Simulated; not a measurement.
ZrB:

```
Zr B
1.0
     0.00000    2.32500    2.32500
     2.32500    0.00000    2.32500
     2.32500    2.32500    0.00000
Zr B
1 1
Direct
  0.00000 0.00000 0.00000
  0.50000 0.50000 0.50000
```

Below is the output of the program for this cell. Logs are shortened: lines on timing, memory, paths and dates and some standing lists are left out, and cuts for length are marked.

```text
Warning: RAYON_NUM_THREADS=2 ignored (pool sized by the plan → 2); use --threads N
scf.n_extra_bands = 6 over 15 filled bands (N_el = 15.0): the run solves 21 bands
Engine: dft, aarch64-unknown-linux-gnu
Pseudopotentials: kind: paw_fr
Pseudopotential: Zr, paw_fr, valence charge 12, recommended cutoff 420 eV (normal), Zr.paw#standard-fr
Pseudopotential: B, paw_fr, valence charge 3, recommended cutoff 420 eV (normal), B.paw#standard-fr
Functional definition: PBEsol
  exchange = pbesol_x
  correlation = pbesol_c
non-collinear run that drives no moment, with spin-orbit: no starting moment large enough to seed its density (crystal.atoms[].spin), no starting occupations that ask for one, no magnetisation constraint and no magnetic field, so the semilocal B_xc is pinned to zero
Crystal: 2 atoms, lattice volume = 25.136 Å³
Basis set: ecut = 420 eV, 531 PW (Γ), exchange–correlation on 48×48×48 points (8 copies of the dense FFT grid, shifted against one another)
Bands: 21, of which v1, the nominal top of the filled ones, is band 15 counted from 1 (14 counted from 0)
Symmetry: 48 space group operations + 48 with time reversal
Magnetic group: BNS 225.117 (UNI 1619), of the structure as read, at distance tolerance 2.9e-5 Å
k-points: 47 of 1000
Projection manifold: j_resolved (fully-relativistic pseudo-atomic orbitals)
Non-local potential: Zr, projectors of the file, l = 0: 3, l = 1: 4, l = 2: 4, l = 3: 4
Non-local potential: B, projectors of the file, l = 0: 2, l = 1: 4, l = 2: 2
PAW form: soft (Blöchl's): semilocal exchange-correlation on the pseudo side does not see the compensation charge
PAW frozen core: Zr, regenerated for the run's functional, and the local potential with it (the file was generated under x = pbe(κ = 0.804, μ = 0.2195149727645171), c = pbe(β = 0.06672455060314922))
PAW frozen core: B, regenerated for the run's functional, and the local potential with it (the file was generated under x = pbe(κ = 0.804, μ = 0.2195149727645171), c = pbe(β = 0.06672455060314922))
PAW one-centre angular grid: Zr, 590 points (default); XC on 64 Gauss nodes
PAW one-centre angular grid: B, 110 points (default); XC on 64 Gauss nodes
Initial density: superposition of atomic densities (chi_scale 0.1, normalization cell, long waves kept (reshape's long-wave potential 0.00 eV rms))
Initial wavefunctions: pseudopotential atomic-orbital guess
Functional: x = pbesol(κ = 0.804, μ = 0.12345679012345678), c = pbesol(β = 0.046)
SCF iter   1: F=—  HF=-4283.139525 eV  |F-HF|=—  |Δ(HF+E_count)|=         —  Δρ=6.45e-2  dr2=1.57e0  dr2_m=0.00e0 (ungated)  ethr=3.10e-3  |M|=0.00e0 ∫|m|=0.00e0 μB  |m|>n=0.0e0 m-floor=0.0e0 τ_xc=0.0e0  β_m=0.30  ⟨swp⟩=5.5  Hψ=4935  notcnv=0  defer=2
preconditioner: auto → none  [insulator: Δε(μ)=0.148 eV  Ē_g=17.000 eV  σ=0.050 eV  W_gap=0.56  n_scr=8 (ndim 8)  ℏωp=26.7 eV  f_vac=0.000  D(μ)=1.37/eV (n_scr^D=14)  ε∞_Penn≈3.5]
[... 13 lines left out ...]
  site 1: m = (+0.0000, +0.0000, +0.0000) μB, |m| = 0.0000 μB  (R = 0.96 Å)
Free energy (F): -4282.654608 eV
Harris-Foulkes:  -4282.654608 eV  (|F-HF|=3.41e-10)
Internal energy: -4282.646523 eV  (E = F + TS)
E sigma→0 (E₀):  -4282.650565 eV
Entropy (-TS):   -0.008085 eV (-4.043 meV/atom)
Fermi energy:    14.440655 eV
--- Per-component energies (eV) ---
  E_band       = -42.987143
  E_kinetic    = 388.056588
  E_local      = -562.757492  (includes V_loc(G=0)·N_el)
  E_nonlocal   = 94.378905
  E_hartree    = 177.201798
  E_xc         = -195.401829
  E_vxc        = -232.339062  (∫ρ·V_xc dr)
  E_paw        = -2976.679168  (= ΣΔE_a)
  E_vpaw       = -84.729752  (= ΣTr[D̂ρ^β])
  E_aug_tail   = 0.000017  (compensation charges beyond the density's cutoff)
  E_ewald      = -1207.626524
  E_core_change = 0.181182  (= ΣΔE_core)
  E_smearing   = -0.008085  (= −TS)
  E_closure    = 0.000000  (closes the sum)
  Σ components = -4282.654608   (vs F -4282.654608, Δ=0.00e0)
--- Forces (eV/Å), atoms counted from 1 ---
  atom   1  Zr    -0.00000000     0.00000000    -0.00000000
  atom   2  B     -0.00000000    -0.00000000     0.00000000
  max |Σ_I F_I| component: 1.13e-27 eV/Å
--- Stress (GPa, compression-positive) ---
       29.122219       0.000000       0.000000
        0.000000      29.122219       0.000000
        0.000000       0.000000      29.122219
  P = ⅓ Tr σ = 29.1222 GPa (291.222 kbar)
--- Band table (eV; the first three rows and the last of 47) ---
  k-point 0: bands = ["-32.1937", "-32.1937", "-11.1956", "-11.1956", "-9.4098", "-9.4098", "-9.4098", "-9.4098", "6.1346", "6.1346", "16.3160", "16.3160", "16.3160", "16.3160", "16.3855", "16.3855", "18.1495", "18.1495", "18.1495", "18.1495", "18.2415"]
  k-point 1: bands = ["-32.1821", "-32.1821", "-11.2308", "-11.2308", "-9.4834", "-9.4834", "-9.4195", "-9.4195", "6.4087", "6.4087", "15.5801", "15.5801", "16.0282", "16.0282", "16.0849", "16.0849", "17.0166", "17.0166", "17.0567", "17.0567", "18.6529"]
  k-point 2: bands = ["-32.1518", "-32.1518", "-11.3300", "-11.3300", "-9.6608", "-9.6608", "-9.4447", "-9.4447", "7.1620", "7.1620", "14.2423", "14.2423", "14.8376", "14.8376", "14.8682", "14.8682", "17.5315", "17.5315", "17.5480", "17.5480", "19.1175"]
  k-point 46: bands = ["-32.0298", "-32.0298", "-11.6650", "-11.6650", "-10.0649", "-10.0649", "-9.8535", "-9.8535", "8.8606", "8.8606", "13.3308", "13.3308", "13.6426", "13.6426", "13.7694", "13.7694", "18.8812", "18.8812", "20.3497", "20.3497", "21.3965"]
```

**Question.** What input gives this log?

**Answer.** Band structure with PBEsol, spin-orbit coupling, no magnetisation. The files as run (others can give the same):

input.yaml
```yaml
crystal:
  lattice:
    - [0.0, 2.325, 2.325]
    - [2.325, 0.0, 2.325]
    - [2.325, 2.325, 0.0]
  atoms:
    - { symbol: Zr, position: [0.0, 0.0, 0.0] }
    - { symbol: B, position: [0.5, 0.5, 0.5] }
hamiltonian:
  xc: pbesol
  pseudopotentials: { kind: paw_fr }
magnetization:
  noncollinear: true
  spin_orbit: true
kpoints:
  mp_grid: { grid: [10, 10, 10] }
  band_path:
    path:
      - [[0.0, 0.0, 0.0], [0.5, 0.0, 0.5], [0.5, 0.25, 0.75], [0.375, 0.375, 0.75], [0.0, 0.0, 0.0], [0.5, 0.5, 0.5], [0.625, 0.25, 0.625], [0.5, 0.25, 0.75], [0.5, 0.5, 0.5], [0.375, 0.375, 0.75]]
      - [[0.625, 0.25, 0.625], [0.5, 0.0, 0.5]]
    npoints: 14
scf:
  occupations: { method: fermi_dirac, width: 0.05 }
  n_extra_bands: 6
output:
  forces: true
  stress: true
  eigenvalues: true
  fatbands: false
  write_density: true
  write_potential: true
  elf: true
  volumetric_format: npy
```

Potentials or basis: built-in PAW.
Run with:
```bash
$ dft run input.yaml --threads 2 --pin off --max-ram 5632MiB --backend cpu --events-out ev --progress --plain --runs-dir out
```

Caveat: the pressure on the cell as given is tens of GPa; the PAW data sets come from PBE, with cores solved anew for the run's functional, which leaves a small shift of forces and pressure.

The PBEsol band structure with spin-orbit coupling behind this (2 atoms in its input) needed 8.9 s of wall time on 2 threads of Arm Neoverse V1, with a peak memory of 0.42 GiB. The host was shared, and the program was a development build.
